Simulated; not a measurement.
# InH₃+ (doublet): PBE, r2SCAN, PBE0 over a scan of the distance In1–H3, def2-SVP, part 3 of 4

The steps go on from the part before.

### 24 PBE0, 1.318 Å

in.yaml

```yaml
crystal:
  periodic: [false, false, false]
  atoms:
    - {symbol: In, position_ang: [0.000000, -0.019015, -0.002437]}
    - {symbol: H, position_ang: [0.000000, 2.332824, -0.071425]}
    - {symbol: H, position_ang: [0.000000, -0.118151, -1.316703]}
    - {symbol: H, position_ang: [0.000000, -0.048561, 1.665685]}
basis:
  gaussian: {orbitals: def2-SVP}
total_charge: 1
magnetization: {spin_polarized: true, initial_magnetization: 1}
hamiltonian: {xc: {name: PBE0}}
output: {orbitals: {seedname: orbitals}}
```

The run is started by

```console
$ dft run in.yaml --threads 1 --pin off --events-out ev --progress --plain --max-ram 2393MiB
```

The program printed, shortened:

```text
Functional definition: PBE0
  name "PBE0"
  cite "Adamo & Barone, J. Chem. Phys. 110, 6158 (1999) doi:10.1063/1.478522"
  cite "Perdew, Burke & Ernzerhof, Phys. Rev. Lett. 77, 3865 (1996) doi:10.1103/PhysRevLett.77.3865"
  parent pbe
[...]
492 factors; integrals over basis functions are off by at most 6.8e-4 eV
[...]
mean field -5210.10069197 eV, -191.4676688969 hartree, gradient 9.7e-6 eV, S^2 0.751273; 0 other end points of the search recorded, 0 dependent functions left out
reference -5210.10072321 eV, -191.4676700450 hartree; 12, 11 occupied and 29, 30 virtual orbitals, 492 factors
Total energy: -5210.10072321 eV, -191.4676700450 hartree
```

Run time: 1.3 s. Hardware: 1 thread of Intel Xeon 6975P-C, shared host.

From the report: ⟨S²⟩ of the determinant 0.751 (pure doublet: 0.75).

The fields below are evaluated on a grid from the run's orbitals.

Frontier orbitals at PBE0/def2-SVP (alpha spin), with the share of their density that lies nearest to each atom:

```
orbital  energy (eV)                                   lies on
 HOMO-1       -15.96  H3, H4 about 38 % each; H2 16 %; In1 8 %
   HOMO       -15.49                H2 63 %; H4 26 %; In1 10 %
   LUMO        -7.83                In1 57 %; H3 20 %; H4 16 %
```

ELF in a plane through or near 4 of the atoms.

Values, 10 rows by 14 columns:
```
0.00 0.00 0.00 0.00 0.00 0.00 0.00 0.00 0.00 0.00 0.00 0.00 0.00 0.00
0.00 0.00 0.00 0.00 0.00 0.02 0.07 0.03 0.00 0.00 0.00 0.00 0.00 0.00
0.00 0.00 0.00 0.02 0.72 0.99 0.96 0.63 0.26 0.03 0.00 0.00 0.00 0.00
0.00 0.00 0.00 0.24 0.99 1.00 0.95 0.25 0.24 0.17 0.17 0.02 0.00 0.00
0.00 0.00 0.00 0.03 0.63 0.82 0.40 0.30 0.73 0.35 0.89 0.82 0.01 0.00
0.00 0.00 0.00 0.02 0.09 0.16 0.23 0.49 0.26 0.99 1.00 1.00 0.11 0.00
0.00 0.00 0.07 0.92 1.00 1.00 0.67 0.15 0.68 1.00 1.00 0.95 0.02 0.00
0.00 0.00 0.03 0.91 1.00 1.00 0.98 0.11 0.02 0.30 0.26 0.01 0.00 0.00
0.00 0.00 0.00 0.10 0.80 0.94 0.64 0.03 0.00 0.00 0.00 0.00 0.00 0.00
0.00 0.00 0.00 0.00 0.00 0.00 0.00 0.00 0.00 0.00 0.00 0.00 0.00 0.00
```
The map spans 8.5 Å across and 8.0 Å up, centred on the molecule. Atoms in the plane (x, y in Å): In1 (0.3, 0.5), H2 (-1.1, -1.4), H3 (-0.8, 1.3), H4 (1.6, -0.4).

On the surface of density 0.002 e/bohr³ the electrostatic potential runs from 5.05 to 8.79 V.

The spin density lies nearest to H2 87 %; In1 6 %.

### 25 PBE0, 1.473 Å

in.yaml

```yaml
crystal:
  periodic: [false, false, false]
  atoms:
    - {symbol: In, position_ang: [0.000000, -0.018916, -0.001115]}
    - {symbol: H, position_ang: [0.000000, 2.332923, -0.070103]}
    - {symbol: H, position_ang: [0.000000, -0.129710, -1.469942]}
    - {symbol: H, position_ang: [0.000000, -0.048462, 1.667007]}
basis:
  gaussian: {orbitals: def2-SVP}
total_charge: 1
magnetization: {spin_polarized: true, initial_magnetization: 1}
hamiltonian: {xc: {name: PBE0}}
output: {forces: true, orbitals: {seedname: orbitals}}
```

Launched as before.

The program printed:

```text
Functional definition: PBE0
  name "PBE0"
  cite "Adamo & Barone, J. Chem. Phys. 110, 6158 (1999) doi:10.1063/1.478522"
  cite "Perdew, Burke & Ernzerhof, Phys. Rev. Lett. 77, 3865 (1996) doi:10.1103/PhysRevLett.77.3865"
  parent pbe
  parameter a = 0.25
  parameter kappa = 0.804
  parameter beta = 0.06672455060314922
  exchange = (1 - a)*pbe_x(kappa = kappa, mu = beta*pi^2/3) + a*exact_x
  correlation = pbe_c(beta = beta)
492 factors; integrals over basis functions are off by at most 6.8e-4 eV
mean field evaluation 1: about -5210.6024 eV, gradient 7.9e0 eV
mean field evaluation 2: about -5211.1755 eV, gradient 2.5e0 eV
mean field evaluation 4: about -5211.2320 eV, gradient 6.0e-1 eV
mean field evaluation 8: about -5211.2534 eV, gradient 2.9e-2 eV
mean field evaluation 16: about -5211.2534 eV, gradient 1.2e-5 eV
mean field -5211.25341129 eV, -191.5100305504 hartree, gradient 1.3e-5 eV, S^2 0.751295; 0 other end points of the search recorded, 0 dependent functions left out
the calculation of the forces begins
reference -5211.25344240 eV, -191.5100316938 hartree; 12, 11 occupied and 29, 30 virtual orbitals, 492 factors
Total energy: -5211.25344240 eV, -191.5100316938 hartree
Atom 0 at     0.000000    -0.018916    -0.001115 Å, force    -0.000000     0.283125     4.337772 eV/Å
Atom 1 at     0.000000     2.332923    -0.070103 Å, force     0.000000     0.010378     0.013420 eV/Å
Atom 2 at     0.000000    -0.129710    -1.469942 Å, force     0.000000    -0.321248    -4.397663 eV/Å
Atom 3 at     0.000000    -0.048462     1.667007 Å, force     0.000000     0.027746     0.046470 eV/Å
Dipole moment:     0.000000     0.188297    -0.026531 e Å
```

Wall time 1 s (1 thread of Intel Xeon 6975P-C, shared host).

From the report: ⟨S²⟩ of the determinant 0.751 (pure doublet: 0.75).

### 26 PBE0, 1.669 Å

in.yaml

```yaml
crystal:
  periodic: [false, false, false]
  atoms:
    - {symbol: In, position_ang: [0.000000, -0.018790, 0.000553]}
    - {symbol: H, position_ang: [0.000000, 2.333049, -0.068435]}
    - {symbol: H, position_ang: [0.000000, -0.144290, -1.663229]}
    - {symbol: H, position_ang: [0.000000, -0.048336, 1.668675]}
basis:
  gaussian: {orbitals: def2-SVP}
total_charge: 1
magnetization: {spin_polarized: true, initial_magnetization: 1}
hamiltonian: {xc: {name: PBE0}}
output: {orbitals: {seedname: orbitals}}
```

The command is unchanged.

The program printed, shortened:

```text
Functional definition: PBE0
  name "PBE0"
  cite "Adamo & Barone, J. Chem. Phys. 110, 6158 (1999) doi:10.1063/1.478522"
  cite "Perdew, Burke & Ernzerhof, Phys. Rev. Lett. 77, 3865 (1996) doi:10.1103/PhysRevLett.77.3865"
  parent pbe
[...]
492 factors; integrals over basis functions are off by at most 6.8e-4 eV
[...]
mean field -5211.64383506 eV, -191.5243783596 hartree, gradient 7.1e-5 eV, S^2 0.751400; 0 other end points of the search recorded, 0 dependent functions left out
reference -5211.64386568 eV, -191.5243794847 hartree; 12, 11 occupied and 29, 30 virtual orbitals, 492 factors
Total energy: -5211.64386568 eV, -191.5243794847 hartree
```

Run time: 0.78 s. Hardware: 1 thread of Intel Xeon 6975P-C, shared host.

From the report: ⟨S²⟩ of the determinant 0.751 (pure doublet: 0.75).

Orbitals, density, ELF and potential are computed afterwards from the orbital file.

Frontier orbitals at PBE0/def2-SVP (alpha spin), with the share of their density that lies nearest to each atom:

```
orbital  energy (eV)                                   lies on
   HOMO       -15.47  H2 74 %; In1 12 %; H3, H4 about 7 % each
   LUMO        -7.74  In1 65 %; H3, H4 about 14 % each; H2 7 %
```

ELF in a plane through or near 4 of the atoms.

Values, 10 rows by 14 columns:
```
0.00 0.00 0.00 0.00 0.00 0.00 0.00 0.00 0.00 0.00 0.00 0.00 0.00 0.00
0.00 0.00 0.00 0.00 0.00 0.00 0.00 0.00 0.00 0.00 0.00 0.00 0.00 0.00
0.00 0.00 0.00 0.01 0.14 0.22 0.09 0.06 0.13 0.22 0.08 0.00 0.00 0.00
0.00 0.00 0.25 0.96 0.99 0.74 0.22 0.23 0.26 0.96 0.99 0.75 0.01 0.00
0.00 0.00 0.86 1.00 1.00 0.75 0.72 0.51 0.33 0.99 1.00 1.00 0.09 0.00
0.00 0.00 0.28 0.97 0.97 0.61 0.25 0.34 0.22 0.88 0.97 0.77 0.01 0.00
0.00 0.00 0.00 0.01 0.02 0.09 0.71 0.80 0.42 0.03 0.01 0.00 0.00 0.00
0.00 0.00 0.00 0.00 0.04 0.92 1.00 1.00 1.00 0.35 0.00 0.00 0.00 0.00
0.00 0.00 0.00 0.00 0.00 0.15 0.87 0.93 0.67 0.02 0.00 0.00 0.00 0.00
0.00 0.00 0.00 0.00 0.00 0.00 0.00 0.00 0.00 0.00 0.00 0.00 0.00 0.00
```
The map spans 8.5 Å across and 8.8 Å up, centred on the molecule. Atoms in the plane (x, y in Å): In1 (0.0, 0.5), H2 (0.0, -1.8), H3 (-1.7, 0.6), H4 (1.7, 0.6).

On the surface of density 0.002 e/bohr³ the electrostatic potential runs from 5.19 to 8.75 V.

The spin density lies nearest to H2 87 %; In1 6 %.

### 27 PBE0, 1.815 Å

in.yaml

```yaml
crystal:
  periodic: [false, false, false]
  atoms:
    - {symbol: In, position_ang: [0.000000, -0.018696, 0.001802]}
    - {symbol: H, position_ang: [0.000000, 2.333143, -0.067186]}
    - {symbol: H, position_ang: [0.000000, -0.155214, -1.808056]}
    - {symbol: H, position_ang: [0.000000, -0.048242, 1.669924]}
basis:
  gaussian: {orbitals: def2-SVP}
total_charge: 1
magnetization: {spin_polarized: true, initial_magnetization: 1}
hamiltonian: {xc: {name: PBE0}}
output: {forces: true, orbitals: {seedname: orbitals}}
```

Launched as before.

The program printed:

```text
Functional definition: PBE0
  name "PBE0"
  cite "Adamo & Barone, J. Chem. Phys. 110, 6158 (1999) doi:10.1063/1.478522"
  cite "Perdew, Burke & Ernzerhof, Phys. Rev. Lett. 77, 3865 (1996) doi:10.1103/PhysRevLett.77.3865"
  parent pbe
  parameter a = 0.25
  parameter kappa = 0.804
  parameter beta = 0.06672455060314922
  exchange = (1 - a)*pbe_x(kappa = kappa, mu = beta*pi^2/3) + a*exact_x
  correlation = pbe_c(beta = beta)
492 factors; integrals over basis functions are off by at most 6.8e-4 eV
mean field evaluation 1: about -5210.9366 eV, gradient 7.0e0 eV
mean field evaluation 2: about -5211.4409 eV, gradient 2.7e0 eV
mean field evaluation 4: about -5211.5117 eV, gradient 8.1e-1 eV
mean field evaluation 8: about -5211.5327 eV, gradient 4.1e-2 eV
mean field evaluation 16: about -5211.5327 eV, gradient 2.6e-4 eV
mean field -5211.53271078 eV, -191.5202946173 hartree, gradient 5.0e-5 eV, S^2 0.751587; 0 other end points of the search recorded, 0 dependent functions left out
the calculation of the forces begins
reference -5211.53274127 eV, -191.5202957381 hartree; 12, 11 occupied and 29, 30 virtual orbitals, 492 factors
Total energy: -5211.53274127 eV, -191.5202957381 hartree
Atom 0 at     0.000000    -0.018696     0.001802 Å, force     0.000000    -0.062865    -1.671509 eV/Å
Atom 1 at     0.000000     2.333143    -0.067186 Å, force    -0.000000    -0.028293    -0.010839 eV/Å
Atom 2 at     0.000000    -0.155214    -1.808056 Å, force    -0.000000     0.111473     1.481581 eV/Å
Atom 3 at     0.000000    -0.048242     1.669924 Å, force    -0.000000    -0.020315     0.200768 eV/Å
Dipole moment:     0.000000     0.188001     0.004132 e Å
```

Run time: 1 s. Hardware: 1 thread of Intel Xeon 6975P-C, shared host.

From the report: ⟨S²⟩ of the determinant 0.752 (pure doublet: 0.75).

From 1.669 Å: +2.6 kcal/mol.

The fields below are evaluated on a grid from the run's orbitals.

Frontier orbitals at PBE0/def2-SVP (alpha spin), with the share of their density that lies nearest to each atom:

```
orbital  energy (eV)                                    lies on
   HOMO       -15.22  H3 55 %; H2, H4 about 17 % each; In1 12 %
   LUMO        -7.71                 In1 63 %; H4 17 %; H3 13 %
```

ELF in a plane through or near 4 of the atoms.

Values, 10 rows by 14 columns:
```
0.00 0.00 0.00 0.00 0.00 0.00 0.00 0.00 0.00 0.00 0.00 0.00 0.00 0.00
0.00 0.00 0.00 0.00 0.00 0.00 0.00 0.00 0.00 0.00 0.00 0.00 0.00 0.00
0.00 0.00 0.00 0.01 0.14 0.17 0.07 0.08 0.25 0.34 0.11 0.00 0.00 0.00
0.00 0.00 0.22 0.94 0.99 0.64 0.21 0.23 0.44 0.98 1.00 0.63 0.01 0.00
0.00 0.00 0.88 1.00 1.00 0.66 0.77 0.44 0.28 0.99 1.00 0.98 0.06 0.00
0.00 0.00 0.49 0.99 0.99 0.64 0.25 0.35 0.25 0.79 0.95 0.43 0.01 0.00
0.00 0.00 0.00 0.04 0.05 0.07 0.58 0.84 0.45 0.05 0.01 0.00 0.00 0.00
0.00 0.00 0.00 0.00 0.01 0.57 1.00 1.00 1.00 0.69 0.01 0.00 0.00 0.00
0.00 0.00 0.00 0.00 0.00 0.06 0.81 0.94 0.68 0.05 0.00 0.00 0.00 0.00
0.00 0.00 0.00 0.00 0.00 0.00 0.00 0.00 0.00 0.00 0.00 0.00 0.00 0.00
```
The map spans 8.8 Å across and 8.8 Å up, centred on the molecule. Atoms in the plane (x, y in Å): In1 (0.0, 0.5), H2 (0.1, -1.8), H3 (-1.8, 0.5), H4 (1.7, 0.7).

On the surface of density 0.002 e/bohr³ the electrostatic potential runs from 5.11 to 8.72 V.

The spin density lies nearest to H2 87 %; In1 6 %.

### 28 PBE0, 2.011 Å

in.yaml

```yaml
crystal:
  periodic: [false, false, false]
  atoms:
    - {symbol: In, position_ang: [0.000000, -0.018570, 0.003474]}
    - {symbol: H, position_ang: [0.000000, 2.333269, -0.065514]}
    - {symbol: H, position_ang: [0.000000, -0.169831, -2.001829]}
    - {symbol: H, position_ang: [0.000000, -0.048116, 1.671596]}
basis:
  gaussian: {orbitals: def2-SVP}
total_charge: 1
magnetization: {spin_polarized: true, initial_magnetization: 1}
hamiltonian: {xc: {name: PBE0}}
output: {forces: true, orbitals: {seedname: orbitals}}
```

Launched as before.

The program printed:

```text
Functional definition: PBE0
  name "PBE0"
  cite "Adamo & Barone, J. Chem. Phys. 110, 6158 (1999) doi:10.1063/1.478522"
  cite "Perdew, Burke & Ernzerhof, Phys. Rev. Lett. 77, 3865 (1996) doi:10.1103/PhysRevLett.77.3865"
  parent pbe
  parameter a = 0.25
  parameter kappa = 0.804
  parameter beta = 0.06672455060314922
  exchange = (1 - a)*pbe_x(kappa = kappa, mu = beta*pi^2/3) + a*exact_x
  correlation = pbe_c(beta = beta)
492 factors; integrals over basis functions are off by at most 6.8e-4 eV
mean field evaluation 1: about -5210.5340 eV, gradient 6.7e0 eV
mean field evaluation 2: about -5211.0147 eV, gradient 3.0e0 eV
mean field evaluation 4: about -5211.1024 eV, gradient 8.4e-1 eV
mean field evaluation 8: about -5211.1241 eV, gradient 5.7e-2 eV
mean field evaluation 16: about -5211.1242 eV, gradient 4.7e-4 eV
mean field -5211.12424534 eV, -191.5052837892 hartree, gradient 3.5e-5 eV, S^2 0.752316; 0 other end points of the search recorded, 0 dependent functions left out
the calculation of the forces begins
reference -5211.12427583 eV, -191.5052849100 hartree; 12, 11 occupied and 29, 30 virtual orbitals, 492 factors
Total energy: -5211.12427583 eV, -191.5052849100 hartree
Atom 0 at     0.000000    -0.018570     0.003474 Å, force     0.000000    -0.086445    -2.788660 eV/Å
Atom 1 at     0.000000     2.333269    -0.065514 Å, force    -0.000000    -0.056958    -0.029049 eV/Å
Atom 2 at     0.000000    -0.169831    -2.001829 Å, force    -0.000000     0.190755     2.514138 eV/Å
Atom 3 at     0.000000    -0.048116     1.671596 Å, force    -0.000000    -0.047352     0.303571 eV/Å
Dipole moment:     0.000000     0.185463     0.006636 e Å
```

Wall time 1.1 s (1 thread of Intel Xeon 6975P-C, shared host).

From the report: ⟨S²⟩ of the determinant 0.752 (pure doublet: 0.75).

From 1.669 Å: +12.0 kcal/mol.

### 29 PBE0, 2.342 Å

in.yaml

```yaml
crystal:
  periodic: [false, false, false]
  atoms:
    - {symbol: In, position_ang: [0.000000, -0.018357, 0.006297]}
    - {symbol: H, position_ang: [0.000000, 2.333482, -0.062691]}
    - {symbol: H, position_ang: [0.000000, -0.194515, -2.329068]}
    - {symbol: H, position_ang: [0.000000, -0.047903, 1.674419]}
basis:
  gaussian: {orbitals: def2-SVP}
total_charge: 1
magnetization: {spin_polarized: true, initial_magnetization: 1}
hamiltonian: {xc: {name: PBE0}}
output: {orbitals: {seedname: orbitals}}
```

Launched as before.

The program printed, shortened:

```text
Functional definition: PBE0
  name "PBE0"
  cite "Adamo & Barone, J. Chem. Phys. 110, 6158 (1999) doi:10.1063/1.478522"
  cite "Perdew, Burke & Ernzerhof, Phys. Rev. Lett. 77, 3865 (1996) doi:10.1103/PhysRevLett.77.3865"
  parent pbe
[...]
492 factors; integrals over basis functions are off by at most 6.8e-4 eV
[...]
mean field -5210.21242682 eV, -191.4717750768 hartree, gradient 1.2e-5 eV, S^2 0.783906; 2 other end points of the search recorded, 0 dependent functions left out
reference -5210.21245774 eV, -191.4717762130 hartree; 12, 11 occupied and 29, 30 virtual orbitals, 492 factors
Total energy: -5210.21245774 eV, -191.4717762130 hartree
```

Wall time 1.4 s (1 thread of Intel Xeon 6975P-C, shared host).

From the report: ⟨S²⟩ of the determinant 0.784 (pure doublet: 0.75).

From 1.669 Å: +33.0 kcal/mol.

### 30 PBE0, 2.667 Å

in.yaml

```yaml
crystal:
  periodic: [false, false, false]
  atoms:
    - {symbol: In, position_ang: [0.000000, -0.018148, 0.009069]}
    - {symbol: H, position_ang: [0.000000, 2.333691, -0.059919]}
    - {symbol: H, position_ang: [0.000000, -0.218751, -2.650376]}
    - {symbol: H, position_ang: [0.000000, -0.047694, 1.677191]}
basis:
  gaussian: {orbitals: def2-SVP}
total_charge: 1
magnetization: {spin_polarized: true, initial_magnetization: 1}
hamiltonian: {xc: {name: PBE0}}
output: {forces: true, orbitals: {seedname: orbitals}}
```

Launched as before.

The program printed:

```text
Functional definition: PBE0
  name "PBE0"
  cite "Adamo & Barone, J. Chem. Phys. 110, 6158 (1999) doi:10.1063/1.478522"
  cite "Perdew, Burke & Ernzerhof, Phys. Rev. Lett. 77, 3865 (1996) doi:10.1103/PhysRevLett.77.3865"
  parent pbe
  parameter a = 0.25
  parameter kappa = 0.804
  parameter beta = 0.06672455060314922
  exchange = (1 - a)*pbe_x(kappa = kappa, mu = beta*pi^2/3) + a*exact_x
  correlation = pbe_c(beta = beta)
492 factors; integrals over basis functions are off by at most 6.8e-4 eV
mean field evaluation 1: about -5207.9136 eV, gradient 9.4e0 eV
mean field evaluation 2: about -5206.7327 eV, gradient 1.4e1 eV
mean field evaluation 4: about -5209.3781 eV, gradient 1.8e0 eV
mean field evaluation 8: about -5209.5103 eV, gradient 4.4e-1 eV
mean field evaluation 16: about -5209.5336 eV, gradient 8.8e-3 eV
mean field evaluation 32: about -5209.3517 eV, gradient 2.4e-1 eV
mean field -5209.53357702 eV, -191.4468278068 hartree, gradient 1.4e-5 eV, S^2 1.160998; 4 other end points of the search recorded, 0 dependent functions left out
the calculation of the forces begins
reference -5209.53360880 eV, -191.4468289746 hartree; 12, 11 occupied and 29, 30 virtual orbitals, 492 factors
Total energy: -5209.53360880 eV, -191.4468289746 hartree
Atom 0 at     0.000000    -0.018148     0.009069 Å, force     0.000000     0.687787    -2.111551 eV/Å
Atom 1 at     0.000000     2.333691    -0.059919 Å, force    -0.000000    -0.427063    -0.251345 eV/Å
Atom 2 at     0.000000    -0.218751    -2.650376 Å, force    -0.000000     0.114621     1.406261 eV/Å
Atom 3 at     0.000000    -0.047694     1.677191 Å, force    -0.000000    -0.375345     0.956635 eV/Å
Dipole moment:     0.000000     0.080365    -0.156702 e Å
```

It took 2.4 s on 1 thread of Intel Xeon 6975P-C, shared host.

From the report: ⟨S²⟩ of the determinant 1.161 (pure doublet: 0.75).

From 1.669 Å: +48.7 kcal/mol.

(Continued in part 4 of 4.)
